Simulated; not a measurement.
# WCl6: further runs on a relaxed guess, part 2 of 3

This session takes a relaxed cell of WCl6 and sets out to see whether it has a gap, which orbitals make up the states near it and how charge is shared, tighten the relaxation, test it by its phonons and get its elastic tensor.

DFT PBE, scalar-relativistic, plane waves, PAW.

**4. Tight relaxation for the response runs, on the response runs' mesh and smearing**

Input file input.yaml:

```yaml
crystal:
  lattice:
    - [3.4290596009, 1.9797684836, 6.0909240837]
    - [-3.4290596009, 1.9797684836, 6.0909240837]
    - [0.0, -3.9595369673, 6.0909240837]
  atoms:
    - { symbol: W, position: [0.0, 0.0, 0.0] }
    - { symbol: Cl, position: [0.3383700167, 0.0900624494, 0.7901145119] }
    - { symbol: Cl, position: [0.7901145119, 0.3383700167, 0.0900624494] }
    - { symbol: Cl, position: [0.0900624494, 0.7901145119, 0.3383700167] }
    - { symbol: Cl, position: [0.6616299833, 0.9099375506, 0.2098854881] }
    - { symbol: Cl, position: [0.2098854881, 0.6616299833, 0.9099375506] }
    - { symbol: Cl, position: [0.9099375506, 0.2098854881, 0.6616299833] }
basis:
  ecutwfc: 420
kpoints:
  mp_grid: { grid: [6, 6, 6] }
hamiltonian:
  xc: pbe
scf:
  occupations: { method: fixed }
output:
  forces: true
  stress: true
  eigenvalues: true
relax:
  adjacent_minimum: "off"
  f_tol: 0.001
  max_steps: 60
  cell: { stress_tol: 0.01 }
```

On the command line:

```bash
$ dft run input.yaml --threads 1 --pin off --max-ram 2560MiB --backend cpu --events-out ev --progress --plain --runs-dir out
```

The log of the run:

```text
Warning: RAYON_NUM_THREADS=1 ignored (pool sized by the plan → 1); use --threads N
Engine: dft, aarch64-unknown-linux-gnu
Pseudopotentials: kind: paw
Pseudopotential: W, paw, valence charge 14, recommended cutoff 420 eV (normal), W.paw
Pseudopotential: Cl, paw, valence charge 7, recommended cutoff 420 eV (normal), Cl.paw
Functional definition: PBE
  parameter kappa = 0.804
  parameter beta = 0.06672455060314922
  exchange = pbe_x(kappa = kappa, mu = beta*pi^2/3)
  correlation = pbe_c(beta = beta)
Crystal: 7 atoms, lattice volume = 248.098 Å³
Basis set: ecut = 420 eV, 4857 PW (Γ), exchange–correlation on 100×100×100 points (8 copies of the dense FFT grid, shifted against one another)
Bands: 35, of which v1, the nominal top of the filled ones, is band 28 counted from 1 (27 counted from 0)
Symmetry: 6 space group operations
Space group: R-3 (ITA 148), of the structure as read, at distance tolerance 6.3e-5 Å
k-points: 40 of 216
Non-local potential: W, projectors of the file, l = 0: 3, l = 1: 2, l = 2: 2, l = 3: 1
Non-local potential: Cl, projectors of the file, l = 0: 2, l = 1: 2, l = 2: 2
PAW form: soft (Blöchl's): semilocal exchange-correlation on the pseudo side does not see the compensation charge
PAW one-centre angular grid: W, 590 points (default); XC on 64 Gauss nodes
PAW one-centre angular grid: Cl, 110 points (default); XC on 64 Gauss nodes
Initial density: superposition of atomic densities (neutral atoms: chi_scale 0, normalization atom), corrected by the library's trained network
Initial wavefunctions: pseudopotential atomic-orbital guess
Functional: x = pbe(κ = 0.804, μ = 0.2195149727645171), c = pbe(β = 0.06672455060314922)
SCF iter   1: F=—  HF=-16867.964275 eV  |F-HF|=—  |Δ(HF+E_count)|=         —  Δρ=1.35e-3  dr2=1.12e-2  ethr=1.77e-3  ⟨swp⟩=4.1  Hψ=5044  notcnv=0  defer=160
preconditioner: auto → Resta (q_TF=auto, 2.129 Å⁻¹)  ε∞=4.0  [insulator: Δε(μ)=1.912 eV  Ē_g=9.475 eV  n_scr=46 (ndim 8)  ℏωp=16.3 eV  f_vac=0.269  ε∞_Penn≈4.0]
SCF iter   2: F=—  HF=-16867.964865 eV  |F-HF|=—  |Δ(HF+E_count)|=   5.90e-4  Δρ=1.01e-3  dr2=5.40e-3  ethr=2.00e-5  ⟨swp⟩=3.0  Hψ=2848  notcnv=0  defer=196
SCF iter   3: F=—  HF=-16867.964078 eV  |F-HF|=—  |Δ(HF+E_count)|=   7.87e-4  Δρ=4.24e-4  dr2=3.81e-4  ethr=9.65e-6  ⟨swp⟩=2.0  Hψ=1408  notcnv=0  defer=196
SCF iter   4: F=—  HF=-16867.964214 eV  |F-HF|=—  |Δ(HF+E_count)|=   1.36e-4  Δρ=1.12e-4  dr2=8.61e-5  ethr=6.81e-7  ⟨swp⟩=2.0  Hψ=2068  notcnv=0  defer=126
SCF iter   5: F=—  HF=-16867.964089 eV  |F-HF|=—  |Δ(HF+E_count)|=   1.26e-4  Δρ=5.00e-5  dr2=1.09e-5  ethr=1.54e-7  ⟨swp⟩=1.0  Hψ=1324  notcnv=0  defer=80
SCF iter   6: F=—  HF=-16867.964091 eV  |F-HF|=—  |Δ(HF+E_count)|=   2.82e-6  Δρ=1.45e-5  dr2=1.23e-6  ethr=1.96e-8  ⟨swp⟩=2.4  Hψ=1949  notcnv=0  defer=80
SCF iter   7: F=—  HF=-16867.964091 eV  |F-HF|=—  |Δ(HF+E_count)|=   2.35e-8  Δρ=5.32e-6  dr2=1.73e-7  ethr=2.19e-9  ⟨swp⟩=1.0  Hψ=1324  notcnv=0  defer=80
SCF iter   8: F=-16867.964091 eV  HF=-16867.964091 eV  |F-HF|=9.74e-9  |Δ(HF+E_count)|=   3.21e-9  Δρ=1.62e-6  dr2=1.39e-8  ethr=1.79e-10  ⟨swp⟩=13.3  Hψ=7094  notcnv=0
SCF 1 converged in 8 iterations: F = -16867.964091 eV  dr2 = 1.39e-8
relax step   1: F+E_penalty+E_count = -16867.96409134 eV  Δ(F+E_penalty+E_count) = +0.000e0 eV  max|allowed force component| = 2.384e-3 eV/Å  Δτ_max = 0.0000 Å  P = +0.006 GPa  Ω = 248.098 Å³  (8 SCF iters, dr2 threshold 1.00e-7 eV, accepted)
Crystal: 7 atoms, lattice volume = 248.025 Å³
Initial density: handed on by an earlier stage of this run
Initial wavefunctions: those handed on with the density
iter 1 solved again at ethr=9.93e-9 eV; its pass at ethr=3.10e-3 eV (dr2=5.56e-6 eV) is discarded
SCF iter   1: F=—  HF=-16867.964231 eV  |F-HF|=—  |Δ(HF+E_count)|=         —  Δρ=4.24e-5  dr2=4.40e-6  ethr=9.93e-9  ⟨swp⟩=3.2  Hψ=6541  notcnv=0  defer=131
preconditioner: auto → Resta (q_TF=auto, 2.129 Å⁻¹)  ε∞=4.0  [insulator: Δε(μ)=1.883 eV  Ē_g=9.454 eV  n_scr=46 (ndim 8)  ℏωp=16.3 eV  f_vac=0.264  ε∞_Penn≈4.0]
SCF iter   2: F=—  HF=-16867.964102 eV  |F-HF|=—  |Δ(HF+E_count)|=   1.29e-4  Δρ=2.35e-5  dr2=1.41e-6  ethr=7.86e-9  ⟨swp⟩=2.0  Hψ=1394  notcnv=0  defer=76
SCF iter   3: F=—  HF=-16867.964102 eV  |F-HF|=—  |Δ(HF+E_count)|=   1.60e-7  Δρ=1.28e-5  dr2=3.74e-7  ethr=2.51e-9  ⟨swp⟩=2.0  Hψ=1390  notcnv=0  defer=76
SCF iter   4: F=—  HF=-16867.964102 eV  |F-HF|=—  |Δ(HF+E_count)|=   3.71e-8  Δρ=4.25e-6  dr2=5.30e-8  ethr=6.68e-10  ⟨swp⟩=1.9  Hψ=2133  notcnv=0  defer=76
SCF iter   5: F=—  HF=-16867.964102 eV  |F-HF|=—  |Δ(HF+E_count)|=   2.54e-9  Δρ=1.03e-6  dr2=3.77e-9  ethr=9.46e-11  ⟨swp⟩=2.0  Hψ=2112  notcnv=0  defer=76
SCF iter   6: F=-16867.964102 eV  HF=-16867.964102 eV  |F-HF|=2.18e-11  |Δ(HF+E_count)|=  5.86e-10  Δρ=2.43e-7  dr2=2.27e-10  ethr=1.00e-12  ⟨swp⟩=7.4  Hψ=7970  notcnv=0
SCF 2 converged in 6 iterations: F = -16867.964102 eV  dr2 = 2.27e-10
relax step   2: F+E_penalty+E_count = -16867.96410170 eV  Δ(F+E_penalty+E_count) = -1.036e-5 eV  max|allowed force component| = 2.486e-3 eV/Å  Δτ_max = 0.0012 Å  P = -0.006 GPa  Ω = 248.025 Å³  energy of the carried Pulay correction = +3.449e-6 eV  (6 SCF iters, dr2 threshold 3.55e-10 eV, accepted)
Crystal: 7 atoms, lattice volume = 247.944 Å³
iter 1 solved again at ethr=5.72e-9 eV; its pass at ethr=3.10e-3 eV (dr2=3.20e-6 eV) is discarded
SCF iter   1: F=—  HF=-16867.964117 eV  |F-HF|=—  |Δ(HF+E_count)|=         —  Δρ=2.36e-5  dr2=8.93e-7  ethr=5.72e-9  ⟨swp⟩=3.0  Hψ=6497  notcnv=0  defer=76
preconditioner: auto → Resta (q_TF=auto, 2.129 Å⁻¹)  ε∞=4.0  [insulator: Δε(μ)=1.883 eV  Ē_g=9.454 eV  n_scr=46 (ndim 8)  ℏωp=16.3 eV  f_vac=0.263  ε∞_Penn≈4.0]
SCF iter   2: F=—  HF=-16867.964115 eV  |F-HF|=—  |Δ(HF+E_count)|=   1.43e-6  Δρ=1.26e-5  dr2=2.69e-7  ethr=1.59e-9  ⟨swp⟩=2.0  Hψ=2131  notcnv=0  defer=76
SCF iter   3: F=—  HF=-16867.964115 eV  |F-HF|=—  |Δ(HF+E_count)|=   1.23e-8  Δρ=6.75e-6  dr2=1.04e-7  ethr=4.80e-10  ⟨swp⟩=2.9  Hψ=2305  notcnv=0  defer=76
SCF iter   4: F=—  HF=-16867.964115 eV  |F-HF|=—  |Δ(HF+E_count)|=   3.91e-9  Δρ=9.46e-7  dr2=2.77e-9  ethr=1.85e-10  ⟨swp⟩=2.0  Hψ=2212  notcnv=0  defer=76
SCF iter   5: F=-16867.964115 eV  HF=-16867.964115 eV  |F-HF|=7.28e-12  |Δ(HF+E_count)|=  8.44e-10  Δρ=2.24e-7  dr2=3.06e-10  ethr=2.38e-12  ⟨swp⟩=8.7  Hψ=6883  notcnv=0
SCF 3 converged in 5 iterations: F = -16867.964115 eV  dr2 = 3.06e-10
relax step   3: F+E_penalty+E_count = -16867.96411535 eV  Δ(F+E_penalty+E_count) = -1.365e-5 eV  max|allowed force component| = 2.235e-3 eV/Å  Δτ_max = 0.0006 Å  P = -0.008 GPa  Ω = 247.944 Å³  energy of the carried Pulay correction = +7.291e-6 eV  (5 SCF iters, dr2 threshold 1.33e-9 eV, accepted)
[... from here on, the SCF cycles and remarks between the steps are left out ...]
relax step   4: F+E_penalty+E_count = -16867.96413627 eV  Δ(F+E_penalty+E_count) = -2.092e-5 eV  max|allowed force component| = 1.257e-2 eV/Å  Δτ_max = 0.0031 Å  P = +0.046 GPa  Ω = 247.431 Å³  energy of the carried Pulay correction = +3.155e-5 eV  (6 SCF iters, dr2 threshold 1.08e-9 eV, rejected (line search))
relax step   5: F+E_penalty+E_count = -16867.96414348 eV  Δ(F+E_penalty+E_count) = -2.813e-5 eV  max|allowed force component| = 8.047e-4 eV/Å  Δτ_max = 0.0018 Å  P = -0.003 GPa  Ω = 247.790 Å³  energy of the carried Pulay correction = +1.458e-5 eV  (8 SCF iters, accepted)
relax step   6: F+E_penalty+E_count = -16867.96415869 eV  Δ(F+E_penalty+E_count) = -1.521e-5 eV  max|allowed force component| = 4.390e-4 eV/Å  Δτ_max = 0.0025 Å  P = -0.002 GPa  Ω = 247.786 Å³  energy of the carried Pulay correction = +1.474e-5 eV  (7 SCF iters, dr2 threshold 2.95e-10 eV, accepted)
relax step   7: F+E_penalty+E_count = -16867.96420221 eV  Δ(F+E_penalty+E_count) = -4.352e-5 eV  max|allowed force component| = 5.052e-4 eV/Å  Δτ_max = 0.0178 Å  P = +0.001 GPa  Ω = 247.858 Å³  energy of the carried Pulay correction = +1.135e-5 eV  (10 SCF iters, accepted)
relax step   8: F+E_penalty+E_count = -16867.96419750 eV  Δ(F+E_penalty+E_count) = +4.704e-6 eV  max|allowed force component| = 1.235e-3 eV/Å  Δτ_max = 0.0020 Å  P = +0.003 GPa  Ω = 247.993 Å³  energy of the carried Pulay correction = +4.957e-6 eV  (8 SCF iters, accepted)
relax step   9: F+E_penalty+E_count = -16867.96414128 eV  Δ(F+E_penalty+E_count) = +5.622e-5 eV  max|allowed force component| = 9.331e-3 eV/Å  Δτ_max = 0.0072 Å  P = +0.017 GPa  Ω = 248.286 Å³  energy of the carried Pulay correction = -8.831e-6 eV  (8 SCF iters, dr2 threshold 9.53e-11 eV, rejected (line search))
relax step  10: F+E_penalty+E_count = -16867.96419316 eV  Δ(F+E_penalty+E_count) = +4.341e-6 eV  max|allowed force component| = 2.734e-5 eV/Å  Δτ_max = 0.0025 Å  P = -0.000 GPa  Ω = 248.114 Å³  energy of the carried Pulay correction = -7.337e-7 eV  (9 SCF iters, accepted)
Initial wavefunctions: pseudopotential atomic-orbital guess (no wavefunctions were taken with the density)
iter 1 solved again at ethr=5.79e-7 eV; its pass at ethr=3.10e-3 eV (dr2=3.24e-4 eV) is discarded
SCF iter   1: F=—  HF=-16867.964252 eV  |F-HF|=—  |Δ(HF+E_count)|=         —  Δρ=1.80e-5  dr2=3.12e-8  ethr=5.79e-7  ⟨swp⟩=4.0  Hψ=8781  notcnv=0  defer=196
eigensolver tolerance schedule: the retry pair's looser diagonalisation over-reported the residual by 10380.84 of it (diagonalisation noise at an unbounded share of the residual, at the tolerance the schedule requests for it); recorded, not acted on — ethr = c·dr2/N_el stays at c = 1.0e-1
preconditioner: auto → Resta (q_TF=auto, 2.129 Å⁻¹)  ε∞=4.0  [insulator: Δε(μ)=1.890 eV  Ē_g=9.462 eV  n_scr=46 (ndim 8)  ℏωp=16.3 eV  f_vac=0.262  ε∞_Penn≈4.0]
SCF iter   2: F=—  HF=-16867.964178 eV  |F-HF|=—  |Δ(HF+E_count)|=   7.47e-5  Δρ=9.15e-6  dr2=1.58e-8  ethr=5.57e-11  ⟨swp⟩=3.9  Hψ=3415  notcnv=0  defer=160
SCF iter   3: F=—  HF=-16867.964194 eV  |F-HF|=—  |Δ(HF+E_count)|=   1.64e-5  Δρ=3.74e-6  dr2=7.95e-9  ethr=2.82e-11  ⟨swp⟩=2.0  Hψ=2083  notcnv=0  defer=160
SCF iter   4: F=—  HF=-16867.964197 eV  |F-HF|=—  |Δ(HF+E_count)|=   2.99e-6  Δρ=4.37e-7  dr2=1.70e-10  ethr=1.42e-11  ⟨swp⟩=2.0  Hψ=2034  notcnv=0  defer=160
SCF iter   5: F=—  HF=-16867.964197 eV  |F-HF|=—  |Δ(HF+E_count)|=   3.26e-8  Δρ=9.83e-8  dr2=2.58e-11  ethr=1.00e-12  ⟨swp⟩=2.1  Hψ=1936  notcnv=0  defer=160
SCF iter   6: F=-16867.964197 eV  HF=-16867.964197 eV  |F-HF|=3.64e-12  |Δ(HF+E_count)|=  8.00e-11  Δρ=1.25e-8  dr2=4.51e-13  ethr=1.00e-12  ⟨swp⟩=14.4  Hψ=9267  notcnv=0
SCF 11 converged in 6 iterations: F = -16867.964197 eV  dr2 = 4.51e-13
relax step  11: F+E_penalty+E_count = -16867.96419700 eV  Δ(F+E_penalty+E_count) = -3.835e-6 eV  max|allowed force component| = 2.860e-5 eV/Å  Δτ_max = 0.0000 Å  P = -0.000 GPa  Ω = 248.114 Å³  stress off target by 4.30e-4 GPa  SCF on the basis re-selected at this cell (its energy is not comparable with the rows above)  (6 SCF iters)
basis re-selected at this cell: Δ(F+E_penalty+E_count) = -3.835e-6 eV, ΔP = +0.000 GPa vs the last step (what re-selecting the basis moved, of the pressure what is left beyond the Pulay correction that the steps carried, after the strain that the cell walked since its last selection, with what the two solves' SCF thresholds leave and, on support functions, any second-order correction that the steps lacked; it is no measure of the basis error at this ecutwfc). This SCF's stress stands 4.30e-4 GPa from its target on what of the cell is left free (relax.cell.stress_tol is 1.00e-2 GPa) and its largest allowed force component is 2.86e-5 eV/Å (relax.f_tol is 1.00e-3 eV/Å): within both
SCF converged after 6 iterations
Free energy (F): -16867.964197 eV
Harris-Foulkes:  -16867.964197 eV  (|F-HF|=3.64e-12)
Internal energy: -16867.964197 eV  (E = F + TS)
E sigma→0 (E₀):  -16867.964197 eV
Fermi energy:    -0.621854 eV
--- Per-component energies (eV) ---
  E_band       = -639.310646
  E_kinetic    = 1405.237008
  E_local      = -4537.744351  (includes V_loc(G=0)·N_el)
  E_nonlocal   = 168.946881
  E_hartree    = 1694.982380
  E_xc         = -903.598704
  E_vxc        = -962.462241  (∫ρ·V_xc dr)
  E_paw        = -12515.822732  (= ΣΔE_a)
  E_vpaw       = -103.253177  (= ΣTr[D̂ρ^β])
  E_aug_tail   = 0.000486  (compensation charges beyond the density's cutoff)
  E_ewald      = -2179.965165
  E_smearing   = -0.000000  (= −TS)
  E_closure    = -0.000000  (closes the sum)
  Σ components = -16867.964197   (vs F -16867.964197, Δ=0.00e0)
--- Forces (eV/Å), atoms counted from 1 ---
  atom   1  W      0.00000000     0.00000000    -0.00000000
  atom   2  Cl     0.00001050     0.00002696    -0.00000140
  atom   3  Cl    -0.00002860    -0.00000439    -0.00000140
  atom   4  Cl     0.00001810    -0.00002257    -0.00000140
  atom   5  Cl    -0.00001050    -0.00002696     0.00000140
  atom   6  Cl     0.00002860     0.00000439     0.00000140
  atom   7  Cl    -0.00001810     0.00002257     0.00000140
  max |Σ_I F_I| component: 6.94e-18 eV/Å
--- Stress (GPa, compression-positive) ---
        0.000130      -0.000000      -0.000000
        0.000000       0.000130       0.000000
       -0.000000       0.000000      -0.000430
  P = ⅓ Tr σ = -0.0001 GPa (-0.001 kbar)
--- Band table (eV; the first three rows and the last of 40) ---
  k-point 0: bands = ["-75.4308", "-39.5361", "-39.5361", "-39.5355", "-14.6525", "-13.9065", "-13.9065", "-13.7005", "-13.6920", "-13.6920", "-4.6578", "-4.2138", "-4.2138", "-3.7269", "-3.6374", "-3.6374", "-2.8536", "-2.8536", "-2.7603", "-1.4986", "-1.2145", "-1.2145", "-1.0015", "-1.0015", "-0.9589", "-0.8491", "-0.7067", "-0.7067", "1.2686", "1.4087", "1.4087", "4.9060", "4.9060", "6.0683", "7.8679"]
  k-point 1: bands = ["-75.4308", "-39.5361", "-39.5361", "-39.5355", "-14.6393", "-13.9090", "-13.9043", "-13.7108", "-13.6995", "-13.6926", "-4.6297", "-4.2256", "-4.2148", "-3.7000", "-3.6472", "-3.6183", "-2.8634", "-2.8054", "-2.7443", "-1.4556", "-1.2871", "-1.2252", "-1.1460", "-1.0651", "-0.9926", "-0.7933", "-0.6984", "-0.6784", "1.3176", "1.3915", "1.4471", "4.8559", "4.8911", "6.3305", "8.0347"]
  k-point 2: bands = ["-75.4308", "-39.5361", "-39.5361", "-39.5355", "-14.6113", "-13.9134", "-13.8993", "-13.7475", "-13.7043", "-13.6900", "-4.5742", "-4.2487", "-4.2218", "-3.6816", "-3.6074", "-3.5541", "-2.9082", "-2.7637", "-2.6737", "-1.4544", "-1.4317", "-1.3386", "-1.2341", "-1.1379", "-1.0183", "-0.7201", "-0.6932", "-0.6700", "1.3373", "1.4018", "1.5371", "4.7571", "4.8707", "7.0290", "8.1014"]
  k-point 39: bands = ["-75.4308", "-39.5361", "-39.5361", "-39.5355", "-14.6023", "-13.9010", "-13.9010", "-13.7705", "-13.6984", "-13.6984", "-4.5054", "-4.2485", "-4.2485", "-3.6011", "-3.5701", "-3.5701", "-2.7528", "-2.7528", "-2.7399", "-1.6038", "-1.4882", "-1.4106", "-1.4106", "-1.0377", "-1.0377", "-0.7809", "-0.7019", "-0.7019", "1.4162", "1.5166", "1.5166", "4.7610", "4.7610", "7.5743", "7.6202"]
--- Relaxed structure (10 steps of the walk, 8 accepted, 1 SCFs on fresh bases) ---
  F+E_penalty+E_count = -16867.96419700 eV   max|allowed force component| = 2.860e-5 eV/Å   (the final SCF, on the basis selected at the relaxed cell)
  cell:  # Å, volume = 248.1139 Å³
    - [3.4426370774078, 1.9876074433470436, 6.043353239812583]
    - [-3.4426370774078, 1.9876074433470436, 6.043353239812583]
    - [2.28238666215255e-19, -3.9752148867436965, 6.043353239796266]
  atoms:
    - { symbol: W, position: [-1.3263435201368415e-20, -8.948554767606022e-20, 8.749159114081798e-20] }
    - { symbol: Cl, position: [0.33574235203531677, 0.0945073047778584, 0.7900248175004077] }
    - { symbol: Cl, position: [0.7900248175004077, 0.3357423520353166, 0.09450730477785824] }
    - { symbol: Cl, position: [0.09450730477785835, 0.7900248175004077, 0.3357423520353167] }
    - { symbol: Cl, position: [0.6642576479646833, 0.9054926952221417, 0.20997518249959246] }
    - { symbol: Cl, position: [0.20997518249959235, 0.6642576479646833, 0.9054926952221418] }
    - { symbol: Cl, position: [0.9054926952221418, 0.20997518249959246, 0.6642576479646835] }
```

Wall time 3.9 min (1 thread of Arm Neoverse V2, shared host); peak memory 0.61 GiB.

Relaxation path:

| step | E - E(step 1) (eV/cell) | largest force component (eV/Å) | pressure (GPa) | volume (Å³) |
| --- | --- | --- | --- | --- |
| 1 | 0.0000 | 0.0024 | 0.01 | 248.10 |
| 2 | 0.0000 | 0.0025 | -0.01 | 248.03 |
| 3 | 0.0000 | 0.0022 | -0.01 | 247.94 |
| 4 | 0.0000 | 0.0126 | 0.05 | 247.43 |
| 5 | -0.0001 | 0.0008 | 0.00 | 247.79 |
| 6 | -0.0001 | 0.0004 | 0.00 | 247.79 |
| 7 | -0.0001 | 0.0005 | 0.00 | 247.86 |
| 8 | -0.0001 | 0.0012 | 0.00 | 247.99 |
| 9 | 0.0000 | 0.0093 | 0.02 | 248.29 |
| 10 | -0.0001 | 0.0000 | 0.00 | 248.11 |
| 11 | -0.0001 | 0.0000 | 0.00 | 248.11 |

Step 1 is the start. Step 11 repeats the geometry before it on a plane-wave basis chosen anew for that cell, so its energy need not be comparable with the rows above. Steps 4, 9 were tried and not accepted.

Lengths and angles in the start's conventional setting:

|  | before | after | change |
| --- | --- | --- | --- |
| a (Å) | 6.858 | 6.885 | +0.4 % |
| b (Å) | 6.858 | 6.885 | +0.4 % |
| c (Å) | 18.273 | 18.130 | -0.8 % |
| volume (Å³/atom) | 35.44 | 35.44 | 0.0 % |
| shortest distance (Å) | 2.306 | 2.306 | 0.0 % |
| space group (0.01 Å) | R-3 | R-3 | same |

The run keeps the 6 symmetry operations of the start, so it could not have lowered the symmetry.

**5. Phonons at the zone centre**

Input file input.yaml:

```yaml
crystal:
  lattice:
    - [3.4426370774, 1.9876074433, 6.0433532398]
    - [-3.4426370774, 1.9876074433, 6.0433532398]
    - [0.0, -3.9752148867, 6.0433532398]
  atoms:
    - { symbol: W, position: [0.0, 0.0, 0.0] }
    - { symbol: Cl, position: [0.335742352, 0.0945073048, 0.7900248175] }
    - { symbol: Cl, position: [0.7900248175, 0.335742352, 0.0945073048] }
    - { symbol: Cl, position: [0.0945073048, 0.7900248175, 0.335742352] }
    - { symbol: Cl, position: [0.664257648, 0.9054926952, 0.2099751825] }
    - { symbol: Cl, position: [0.2099751825, 0.664257648, 0.9054926952] }
    - { symbol: Cl, position: [0.9054926952, 0.2099751825, 0.664257648] }
basis:
  ecutwfc: 420
kpoints:
  mp_grid: { grid: [6, 6, 6] }
hamiltonian:
  xc: pbe
scf:
  occupations: { method: fixed }
output:
  eigenvalues: true
phonons:
  method: dfpt
  dielectric: true
  rigid_motions: translations
  eigenvectors: true
```

On the command line:

```bash
$ dft run input.yaml --threads 1 --pin off --max-ram 2560MiB --backend cpu --events-out ev --progress --plain --runs-dir out
```

The log of the run:

```text
Warning: RAYON_NUM_THREADS=1 ignored (pool sized by the plan → 1); use --threads N
[... 9 set-up lines as earlier in the session ...]
Crystal: 7 atoms, lattice volume = 248.114 Å³
Basis set: ecut = 420 eV, 4833 PW (Γ), exchange–correlation on 100×100×100 points (8 copies of the dense FFT grid, shifted against one another)
Bands: 35, of which v1, the nominal top of the filled ones, is band 28 counted from 1 (27 counted from 0)
[... 1 set-up line as earlier in the session ...]
k-points: 112 of 216 (irreducible under 1 space group operation, time reversal used)
[... 8 set-up lines as earlier in the session ...]
SCF iter   1: F=—  HF=-16867.964367 eV  |F-HF|=—  |Δ(HF+E_count)|=         —  Δρ=1.33e-3  dr2=1.08e-2  ethr=1.77e-3  ⟨swp⟩=4.0  Hψ=14109  notcnv=0  defer=448
preconditioner: auto → Resta (q_TF=auto, 2.129 Å⁻¹)  ε∞=4.0  [insulator: Δε(μ)=1.918 eV  Ē_g=9.473 eV  n_scr=46 (ndim 8)  ℏωp=16.3 eV  f_vac=0.267  ε∞_Penn≈4.0]
SCF iter   2: F=—  HF=-16867.964958 eV  |F-HF|=—  |Δ(HF+E_count)|=   5.91e-4  Δρ=9.92e-4  dr2=5.20e-3  ethr=1.92e-5  ⟨swp⟩=3.0  Hψ=7960  notcnv=0  defer=556
SCF iter   3: F=—  HF=-16867.964195 eV  |F-HF|=—  |Δ(HF+E_count)|=   7.63e-4  Δρ=4.20e-4  dr2=3.85e-4  ethr=9.29e-6  ⟨swp⟩=2.0  Hψ=3932  notcnv=0  defer=556
SCF iter   4: F=—  HF=-16867.964324 eV  |F-HF|=—  |Δ(HF+E_count)|=   1.29e-4  Δρ=1.12e-4  dr2=8.64e-5  ethr=6.87e-7  ⟨swp⟩=2.0  Hψ=5720  notcnv=0  defer=353
SCF iter   5: F=—  HF=-16867.964326 eV  |F-HF|=—  |Δ(HF+E_count)|=   1.66e-6  Δρ=4.98e-5  dr2=1.07e-5  ethr=1.54e-7  ⟨swp⟩=1.0  Hψ=3704  notcnv=0  defer=224
SCF iter   6: F=—  HF=-16867.964325 eV  |F-HF|=—  |Δ(HF+E_count)|=   7.04e-7  Δρ=1.49e-5  dr2=1.29e-6  ethr=1.90e-8  ⟨swp⟩=2.4  Hψ=5451  notcnv=0  defer=223
SCF iter   7: F=—  HF=-16867.964197 eV  |F-HF|=—  |Δ(HF+E_count)|=   1.28e-4  Δρ=5.33e-6  dr2=1.77e-7  ethr=2.31e-9  ⟨swp⟩=1.0  Hψ=3704  notcnv=0  defer=219
SCF iter   8: F=—  HF=-16867.964197 eV  |F-HF|=—  |Δ(HF+E_count)|=   3.49e-9  Δρ=1.70e-6  dr2=1.54e-8  ethr=3.16e-10  ⟨swp⟩=1.0  Hψ=3704  notcnv=0  defer=219
SCF iter   9: F=—  HF=-16867.964197 eV  |F-HF|=—  |Δ(HF+E_count)|=  3.42e-10  Δρ=2.98e-7  dr2=3.88e-10  ethr=2.75e-11  ⟨swp⟩=2.0  Hψ=5384  notcnv=0  defer=219
SCF iter  10: F=-16867.964197 eV  HF=-16867.964197 eV  |F-HF|=7.28e-12  |Δ(HF+E_count)|=  6.18e-11  Δρ=5.54e-8  dr2=1.36e-11  ethr=1.00e-12  ⟨swp⟩=16.2  Hψ=27411  notcnv=0
SCF 1 converged in 10 iterations: F = -16867.964197 eV  dr2 = 1.36e-11
NSCF: frozen V_eff on 6 k-points
DFPT response loops at Γ: preconditioner auto → none (the input reference at scf.mixing.eps_inf says where Resta's filter doesn't serve); β = 0.50; Broyden in place of MSR1
the run's response loops start from zero, take more passes and end by a threshold: the memory limit or budget leaves too little room for the subspace of the ground state's own states beside the solves, or none could be made (phonons.method)
WARN: field response: ε∞, Z* and everything formed from them stand on the 6×6×6 k-mesh, whose period is 27.09 times the interband length at k = (0.0000, -0.5000, -0.5000), direct gap 1.929 eV, 14 or more, which is no proof that they serve; for the points inside a basis there was no room: the run's memory limit does not hold the making of the basis
```

It took 19 min on 1 thread of Arm Neoverse V2, shared host.

Time ran out before the run ended; nothing from it is used below.

(Part 2 of 3 ends here.)
